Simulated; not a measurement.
# BeBH (singlet): trial inputs and their diagnosis at angle Be2–B1–H3 = 160.8°

4 inputs are run for BeBH (singlet) as typed; the log has to tell whether the result can be used and what must change.

The runs use an electronic-structure code, Gaussian basis; the settings change from run to run.

12 further runs of the same task are left out: 9 that didn't finish, 3 set aside as unsound or not needed.

## 1. The system

The geometry derives from a PBE0/def2-TZVP stationary point (not a proven minimum). One angle is set to the value named; bond lengths are kept.

3 atoms, charge 0, spin multiplicity 1.

Atoms are counted from 1 here; the program's logs count them from 0.

Bond lengths: B1–Be2 1.916 Å, B1–H3 1.211 Å. Angles: Be2–B1–H3 160.8°.

Coordinates:

```mol
BBeH
  3D, bonds by distance, orders not assigned

  3  2  0  0  0  0  0  0  0  0999 V2000
    0.0000   -0.0750    0.2799 B   0  0
    0.0000   -0.4821   -1.5928 Be  0  0
    0.0000    0.5571    1.3129 H   0  0
  1  2  8  0
  1  3  8  0
M  END
```

## 2. Try 1

File in.yaml:

```yaml
crystal:
  periodic: [false, false, false]
  atoms:
    - {symbol: B, position_ang: [0.000000, -0.075020, 0.279896]}
    - {symbol: Be, position_ang: [0.000000, -0.482064, -1.592791]}
    - {symbol: H, position_ang: [0.000000, 0.557084, 1.312896]}
basis:
  gaussian: {orbitals: "6-31++G**"}
correlation: {method: fic_mrcisd_q, electrons: outside_noble_gas, active_space: {window: {electrons: 2, orbitals: 2}}}
magnetization: {spin_polarized: true, initial_magnetization: 0}
```

Command:

```console
dft run in.yaml --threads 1 --pin off --events-out ev --progress --plain --max-ram 2393MiB
```

The log of the run:

```text
Error: invalid value for `correlation.active_space`: it starts from restricted Hartree–Fock orbitals; set hamiltonian.xc: hf without magnetization.spin_polarized
```

Run time: 0.03 s. Hardware: 1 thread of Arm Neoverse V1, shared host.

**Diagnosis.** The run was refused. An active space is asked on unrestricted orbitals. Fix: drop spin_polarized: true.

## 3. Try 2

File in.yaml:

```yaml
crystal:
  periodic: [false, false, false]
  atoms:
    - {symbol: B, position_ang: [0.000000, -0.075020, 0.279896]}
    - {symbol: Be, position_ang: [0.000000, -0.482064, -1.592791]}
    - {symbol: H, position_ang: [0.000000, 0.557084, 1.312896]}
basis:
  gaussian: {orbitals: 6-31G}
correlation: {active_space: {window: {electrons: 2, orbitals: 2}, places: [1, 2]}}
accuracy: high
```

The command is unchanged.

The log of the run:

```text
Error: invalid value for `correlation.active_space`: name one of window, places and ras
```

Wall time 0.03 s (1 thread of Arm Neoverse V1, shared host).

What is wrong: The run was refused. The active space is defined twice. Cure: keep one definition.

## 4. Try 3

File in.yaml:

```yaml
crystal:
  periodic: [false, false, false]
  atoms:
    - {symbol: B, position_ang: [0.000000, -0.075020, 0.279896]}
    - {symbol: Be, position_ang: [0.000000, -0.482064, -1.592791]}
    - {symbol: H, position_ang: [0.000000, 0.557084, 1.312896]}
basis:
  gaussian: {orbitals: def2-mTZVP}
correlation: {active_space: {window: {electrons: 2, orbitals: 2}, states: [{multiplicity: 1, weights: [1, 1, 1, 1, 1, 1, 1, 1, 1, 1, 1, 1, 1, 1, 1, 1, 1, 1, 1, 1, 1, 1, 1, 1, 1, 1, 1, 1, 1, 1]}]}}
```

The command is unchanged.

The log of the run:

```text
Functional definition: HF
  name "HF"
  cite "Fock, Z. Phys. 61, 126 (1930) doi:10.1007/BF01340294"
  parent pbe
  exchange = exact_x
  correlation = 0
597 factors; integrals over basis functions are off by at most 2.1e-7 eV
mean field evaluation 1: about -1079.1832 eV, gradient 9.5e0 eV
mean field evaluation 2: about -1079.1791 eV, gradient 9.5e0 eV
mean field evaluation 4: about -1079.9679 eV, gradient 1.4e0 eV
mean field evaluation 8: about -1080.0240 eV, gradient 2.4e-1 eV
mean field evaluation 16: about -1079.2076 eV, gradient 1.5e0 eV
mean field evaluation 32: about -1079.1581 eV, gradient 1.3e-6 eV
mean field evaluation 64: about -1079.2269 eV, gradient 2.5e-2 eV
mean field -1080.02730135 eV, -39.6902712558 hartree, gradient 3.0e-6 eV, S^2 0.000000; 10 other end points of the search recorded, 0 dependent functions left out
reference -1080.02730135 eV, -39.6902712558 hartree; 5, 5 occupied and 28, 28 virtual orbitals, 597 factors
Error: 30 states are sought, and the space of determinants holds 3 states of this symmetry and spin
```

Run time: 0.36 s. Hardware: 1 thread of Arm Neoverse V1, shared host.

Diagnosis: The run stopped with an error. The list of states asked for (weights, spin or count) can't be met. Fix: mend what the message names.

## 5. Try 4

File in.yaml:

```yaml
crystal:
  periodic: [false, false, false]
  atoms:
    - {symbol: B, position_ang: [0.050000, -0.182064, -1.592791]}
    - {symbol: Be, position_ang: [0.000000, -0.482064, -1.592791]}
    - {symbol: H, position_ang: [0.000000, 0.557084, 1.312896]}
basis:
  gaussian: {orbitals: 6-31G}
magnetization: {spin_polarized: true, initial_magnetization: 0}
correlation: {method: ccsd, electrons: outside_noble_gas}
accuracy: high
```

Launched as before.

The log of the run (excerpt; [...] marks lines left out):

```text
Functional definition: HF
  name "HF"
  cite "Fock, Z. Phys. 61, 126 (1930) doi:10.1007/BF01340294"
  parent pbe
[...]
429 factors; integrals over basis functions are off by at most 2.7e-9 eV
[...]
mean field -794.19672656 eV, -29.1861913753 hartree, gradient 4.1e-8 eV, S^2 0.998667; 13 other end points of the search recorded, 0 dependent functions left out
determinant -794.19672656 eV, -29.1861913753 hartree, with singles and doubles -795.41420474 eV, -29.2309328732 hartree
determinant -794.16043066 eV, -29.1848575256 hartree, with singles and doubles -795.37398761 eV, -29.2294549210 hartree
determinant -794.19672656 eV, -29.1861913753 hartree, with singles and doubles -795.42451822 eV, -29.2313118866 hartree
determinant -794.16043066 eV, -29.1848575256 hartree, with singles and doubles -795.38143123 eV, -29.2297284686 hartree
determinant -789.92628295 eV, -29.0292554670 hartree, with singles and doubles -794.41636686 eV, -29.1942630072 hartree
2 core orbitals not correlated: weight in the atoms' cores, before any rotation towards them, 0.989 or more for the frozen orbitals, at most 0.008 for the correlated occupied ones
reference -794.19672656 eV, -29.1861913753 hartree; 3, 3 occupied and 15, 15 virtual orbitals, 429 factors
second order -0.94316566 eV of doubles, -0.00000000 eV of singles
cycle   1  -1.22779286 eV  change   -1.2e-6 eV  update   3.3e-6
[...]
cycle  18  -1.22779474 eV  change  -2.3e-10 eV  update  4.5e-10
Total energy: -795.42452131 eV, -29.2313119999 hartree
```

Run time: 1.1 s. Hardware: 1 thread of Arm Neoverse V1, shared host.

**Diagnosis.** The run converged, which proves nothing about the input. One atom lies on top of another. The shortest distance is 0.30 Å, against 1.21 Å in the geometry of step 1. Its energy belongs to another geometry. To mend it, restore its position.

## 6. Summary

| try | level | ended | cause | time |
| --- | --- | --- | --- | --- |
| 1 | MRCISD+Q(2,2)/6-31++G** | refused | an active space is asked on unrestricted orbitals | 0.03 s |
| 2 | CASSCF(2,2)/6-31G | refused | the active space is defined twice | 0.03 s |
| 3 | CASSCF(2,2)/def2-mTZVP | stopped by an error | the list of states asked for (weights, spin or count) can't be met | 0.36 s |
| 4 | CCSD on UHF/6-31G | converged | one atom lies on top of another | 1.1 s |

2 refused, 1 stopped by an error, 1 converged. The input that converges on a wrong geometry or spin is the dangerous one: no error points at it, so geometry and ⟨S²⟩ have to be checked.
